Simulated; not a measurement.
# ZnAu: what changed settings do

The task: vary one input for ZnAu at random, run each variation, and where one fails, undo its changes one group at a time.

Computed with an electronic-structure code (DFT PBE, scalar-relativistic, plane waves, PAW for the reference; the trials change it, as their inputs show, unless a step's input says otherwise).

6 further runs of the same task are left out: 1 for a known fault of the program, 2 that didn't finish, 3 set aside as unsound or not needed.

## 1. The structure to begin with

Symmetry: Pm-3m, No. 221, cubic system. The conventional cell has a = 3.150 Å, b = 3.150 Å, c = 3.150 Å, α = 90.00°, β = 90.00°, γ = 90.00°. Around Zn (site symmetry m-3m) lie 8 Au at 2.73 Å. Around Au (site symmetry m-3m) lie 8 Zn at 2.73 Å.

Coordinates:

```xyz
2
Lattice="3.1501 0.0000 0.0000 0.0000 3.1501 0.0000 0.0000 0.0000 3.1501" Properties=species:S:1:pos:R:3 pbc="T T T"
Zn    1.5750    1.5750    1.5750
Au    0.0000    0.0000    0.0000
```

Source of the structure: the Materials Project (structure only). It is taken as it stands there.

## 2. The reference input

input.yaml

```yaml
crystal:
  lattice:
    - [3.15005251, 0.0, 0.0]
    - [0.0, 3.15005251, 0.0]
    - [0.0, 0.0, 3.15005251]
  atoms:
    - { symbol: Zn, position: [0.5, 0.5, 0.5] }
    - { symbol: Au, position: [0.0, 0.0, 0.0] }
basis:
  ecutwfc: 420
kpoints:
  mp_grid: { grid: [8, 8, 8] }
hamiltonian:
  xc: pbe
scf:
  occupations: { method: gaussian, width: 0.1 }
output:
  forces: true
  stress: true
  eigenvalues: true
```

It was run beforehand and gave: -8234.3877 eV/atom at zero smearing, pressure 4.70 GPa, largest force 0.000 eV/Å, no gap on the mesh, in 6 SCF cycles and 1.7 s.

Settings here are deliberately varied, not converged. Energies are extrapolated to zero smearing. Many trials also carry a cap on SCF cycles, which stays when other changes are undone.

## 3. Trial 1

input.yaml: that of step 2 with these lines changed.

```diff
@@ -11,7 +11,9 @@
 kpoints:
-  mp_grid: { grid: [8, 8, 8] }
+  mp_grid: { grid: [4, 4, 4], shift: [0, 0, 0.5] }
 hamiltonian:
   xc: pbe
+  dispersion: d4
 scf:
   occupations: { method: gaussian, width: 0.1 }
+  convergence: { dr2_threshold: "1e-4 eV" }
 output:
```

Started as:

```
$ dft run input.yaml --threads 1 --pin off --max-ram 1331MiB --backend cpu --events-out ev --progress --plain --runs-dir out
```

What it wrote (excerpt; [...] marks lines left out):

```text
Warning: crystal.symmetry: narrowed to the stabiliser of the k-point mesh — unitary ops 48 → 16; excluded 32 operations that carry a point of the 4×4×4 mesh (shift [0, 0, 0.5]) off the mesh (the run samples exactly the mesh kpoints.mp_grid names, as under crystal.symmetry.detect: false, [...]
Warning: scf.convergence.dr2_threshold = 1e-4 eV is looser than this run's default, which is 1e-7 eV or tighter. The error in the forces grows as the threshold's square root, so leave the key out unless less accurate forces are enough
Warning: output.stress: scf.convergence.dr2_threshold = 1e-4 eV is looser than the 2e-10 eV advised for a printed stress (1e-10 eV for each atom of the cell: 2). What an SCF threshold leaves in a stress goes as its square root, and in the free energy as the threshold itself, and one [...]
Warning: RAYON_NUM_THREADS=1 ignored (pool sized by the plan → 1); use --threads N
[...]
Pseudopotentials: kind: paw
Pseudopotential: Zn, paw, valence charge 12, recommended cutoff 420 eV (normal), Zn.paw
Pseudopotential: Au, paw, valence charge 19, recommended cutoff 420 eV (normal), Au.paw
Functional definition: PBE
[...]
Crystal: 2 atoms, lattice volume = 31.257 Å³
Basis set: ecut = 420 eV, 619 PW (Γ), exchange–correlation on 48×48×48 points (8 copies of the dense FFT grid, shifted against one another)
Bands: 20, of which v1, the nominal top of the filled ones, is band 16 counted from 1 (15 counted from 0)
Symmetry: 16 space group operations
k-points: 12 of 64
[...]
SCF iter   1: F=—  HF=-16469.830983 eV  |F-HF|=—  |Δ(HF+E_count)|=         —  Δρ=2.03e-3  dr2=1.31e-3  ethr=1.77e-3  ⟨swp⟩=5.2  Hψ=989  notcnv=0
[...]
SCF iter   6: F=-16469.831860 eV  HF=-16469.831860 eV  |F-HF|=8.53e-9  |Δ(HF+E_count)|=   2.27e-7  Δρ=8.93e-6  dr2=9.03e-9  ethr=6.76e-10  ⟨swp⟩=2.6  Hψ=711  notcnv=0
[...]
SCF converged after 6 iterations
Free energy (F): -16469.831860 eV
[...]
E sigma→0 (E₀):  -16469.829051 eV
Entropy (-TS):   -0.005618 eV (-2.809 meV/atom)
Fermi energy:    16.762574 eV
[...]
--- Forces (eV/Å), atoms counted from 1 ---
  atom   1  Zn     0.00000000    -0.00000000     0.00000000
  atom   2  Au     0.00000000    -0.00000000     0.00000000
[...]
--- Stress (GPa, compression-positive) ---
       -2.233449       0.000000       0.000000
        0.000000      -2.233449       0.000000
        0.000000       0.000000       1.935637
  P = ⅓ Tr σ = -0.8438 GPa (-8.438 kbar)
--- Band table (eV; the first three rows and the last of 12) ---
  k-point 0: bands = ["-89.1599", "-40.5894", "-40.5776", "-40.5776", "6.6780", "8.9478", "8.9744", "9.5782", "9.5782", "9.5963", "11.5430", "11.6564", "13.0714", "13.0714", "13.2527", "20.1773", "22.4921", "22.4921", "26.7605", "28.7781"]
[...]
```

It took 0.85 s on 1 thread of an x86-64 CPU, shared host; peak memory 0.35 GiB.

The run converges in 6 SCF iterations on 12 irreducible k-points: pressure -0.84 GPa, no gap on the mesh. It warns that the SCF threshold is loose for the forces; that the mesh lowers the symmetry; that the typed SCF threshold is loose for the stress.

## 4. Trial 2

input.yaml: that of step 2 with these lines changed.

```diff
@@ -9,3 +9,3 @@
 basis:
-  ecutwfc: 420
+  ecutwfc: "11 Ha"
 kpoints:
@@ -16,2 +16,5 @@
   occupations: { method: gaussian, width: 0.1 }
+  mixing: { algorithm: anderson }
+  initial_density: { chi_scale: 0, normalization: atom }
+  max_iter: 78
 output:
```

Started as:

```
$ dft run input.yaml --threads 1 --pin off --max-ram 1331MiB --backend cpu --events-out ev --progress --plain --runs-dir out
```

What it wrote (excerpt; [...] marks lines left out):

```text
Warning: basis.ecutwfc = 299.325248705868 eV is below the records' recommended 420 eV, and the density's cutoff is lower with it unless basis.ecutrho_ratio is high enough to keep the records' density cutoff: compare with a run at a higher cutoff
Warning: RAYON_NUM_THREADS=1 ignored (pool sized by the plan → 1); use --threads N
[...]
Pseudopotentials: kind: paw
Pseudopotential: Zn, paw, valence charge 12, recommended cutoff 420 eV (normal), Zn.paw
Pseudopotential: Au, paw, valence charge 19, recommended cutoff 420 eV (normal), Au.paw
Functional definition: PBE
[...]
Crystal: 2 atoms, lattice volume = 31.257 Å³
Basis set: ecut = 299.325248705868 eV, 365 PW (Γ), exchange–correlation on 36×36×36 points (8 copies of the dense FFT grid, shifted against one another)
Bands: 20, of which v1, the nominal top of the filled ones, is band 16 counted from 1 (15 counted from 0)
Symmetry: 48 space group operations
Space group: Pm-3m (ITA 221), of the structure as read, at distance tolerance 3.2e-5 Å
k-points: 35 of 512
[...]
SCF converged after 8 iterations
Stability not checked: this state was not tested for a lower state beside it, because the mixer in use, unlike msr1, does not test its closes by its own steps (another_mixer; see scf.mixing.algorithm and scf.lower_state_search)
Free energy (F): -16468.555578 eV
[...]
E sigma→0 (E₀):  -16468.555211 eV
Entropy (-TS):   -0.000734 eV (-0.367 meV/atom)
Fermi energy:    16.852817 eV
[...]
--- Forces (eV/Å), atoms counted from 1 ---
  atom   1  Zn     0.00000000    -0.00000000    -0.00000000
  atom   2  Au    -0.00000000    -0.00000000    -0.00000000
[...]
--- Stress (GPa, compression-positive) ---
        4.770854       0.000000       0.000000
        0.000000       4.770854       0.000000
        0.000000      -0.000000       4.770854
  P = ⅓ Tr σ = 4.7709 GPa (47.709 kbar)
--- Band table (eV; the first three rows and the last of 35) ---
  k-point 0: bands = ["-89.2335", "-40.6280", "-40.6280", "-40.6280", "6.4054", "8.7964", "8.7964", "9.4589", "9.4589", "9.4589", "11.5536", "11.5536", "13.2575", "13.2575", "13.2575", "21.9979", "21.9979", "21.9979", "25.8423", "29.1271"]
[...]
```

It took 0.98 s on 1 thread of an x86-64 CPU, shared host; peak memory 0.32 GiB.

The run converges in 8 SCF iterations on 35 irreducible k-points: energy 110 meV per atom above the reference, pressure 4.77 GPa, no gap on the mesh. It warns that the cutoff lies under the recommended one.

## 5. Trial 3

input.yaml: that of step 2 with these lines changed.

```diff
@@ -9,3 +9,3 @@
 basis:
-  ecutwfc: 420
+  ecutwfc: 180
 kpoints:
```

Started as:

```
$ dft run input.yaml --threads 1 --pin off --max-ram 1331MiB --backend cpu --events-out ev --progress --plain --runs-dir out
```

What it wrote (excerpt; [...] marks lines left out):

```text
Warning: basis.ecutwfc = 180 eV is below the records' recommended 420 eV, and the density's cutoff is lower with it unless basis.ecutrho_ratio is high enough to keep the records' density cutoff: compare with a run at a higher cutoff
Warning: RAYON_NUM_THREADS=1 ignored (pool sized by the plan → 1); use --threads N
[...]
Pseudopotentials: kind: paw
Pseudopotential: Zn, paw, valence charge 12, recommended cutoff 420 eV (normal), Zn.paw
Pseudopotential: Au, paw, valence charge 19, recommended cutoff 420 eV (normal), Au.paw
Functional definition: PBE
[...]
Crystal: 2 atoms, lattice volume = 31.257 Å³
Basis set: ecut = 180 eV, 171 PW (Γ), exchange–correlation on 30×30×30 points (8 copies of the dense FFT grid, shifted against one another)
Bands: 20, of which v1, the nominal top of the filled ones, is band 16 counted from 1 (15 counted from 0)
Symmetry: 48 space group operations
Space group: Pm-3m (ITA 221), of the structure as read, at distance tolerance 3.2e-5 Å
k-points: 35 of 512
[...]
SCF iter   1: F=—  HF=-16442.986989 eV  |F-HF|=—  |Δ(HF+E_count)|=         —  Δρ=2.04e-1  dr2=7.48e0  ethr=1.77e-3  ⟨swp⟩=3.7  Hψ=2585  notcnv=0
[...]
SCF iter   8: F=-16437.251752 eV  HF=-16437.251752 eV  |F-HF|=2.62e-10  |Δ(HF+E_count)|=   4.48e-8  Δρ=1.42e-6  dr2=3.32e-10  ethr=3.23e-10  ⟨swp⟩=4.8  Hψ=2066  notcnv=0
[...]
SCF converged after 8 iterations
Free energy (F): -16437.251752 eV
[...]
E sigma→0 (E₀):  -16437.251407 eV
Entropy (-TS):   -0.000688 eV (-0.344 meV/atom)
Fermi energy:    16.900408 eV
[...]
--- Forces (eV/Å), atoms counted from 1 ---
  atom   1  Zn     0.00000000     0.00000000     0.00000000
  atom   2  Au    -0.00000000    -0.00000000     0.00000000
[...]
--- Stress (GPa, compression-positive) ---
       -0.508277      -0.000000      -0.000000
       -0.000000      -0.508277      -0.000000
        0.000000       0.000000      -0.508277
  P = ⅓ Tr σ = -0.5083 GPa (-5.083 kbar)
--- Band table (eV; the first three rows and the last of 35) ---
  k-point 0: bands = ["-94.2620", "-43.9842", "-43.9842", "-43.9842", "4.9522", "4.9522", "5.8521", "5.8521", "5.8521", "6.5896", "10.3360", "10.3360", "12.8087", "12.8087", "12.8087", "22.3027", "22.3027", "22.3027", "25.5175", "29.4659"]
[...]
```

Wall time 0.78 s (1 thread of an x86-64 CPU, shared host); peak memory 0.33 GiB.

The run converges in 8 SCF iterations on 35 irreducible k-points: energy 15.76 eV per atom above the reference, pressure -0.51 GPa, no gap on the mesh. It warns that the cutoff lies under the recommended one.

## 6. Trial 4

input.yaml: that of step 2 with these lines changed.

```diff
@@ -15,3 +15,7 @@
 scf:
-  occupations: { method: gaussian, width: 0.1 }
+  occupations: { method: gaussian, width: "0.01 Ry" }
+  mixing: { algorithm: diis }
+  initial_density: { chi_scale: 0, normalization: atom }
+  max_iter: 80
+  convergence: { dr2_threshold: "1e-9 eV" }
 output:
```

Started as:

```
$ dft run input.yaml --threads 1 --pin off --max-ram 1331MiB --backend cpu --events-out ev --progress --plain --runs-dir out
```

What it wrote:

```text
Error: YAML parse error: error: line 17 column 24: unknown variant `diis`, expected one of auto, anderson, broyden, msr1
  --> <input>:17:24
   |
15 | scf:
16 |   occupations: { method: gaussian, width: "0.01 Ry" }
17 |   mixing: { algorithm: diis }
   |                        ^ unknown variant `diis`, expected one of auto, anderson, broyden, msr1
18 |   initial_density: { chi_scale: 0, normalization: atom }
19 |   max_iter: 80
   |
```

Wall time 0.02 s (1 thread, shared host); peak memory 0.05 GiB.

The program refuses the input.

[end of part 1 of 2]
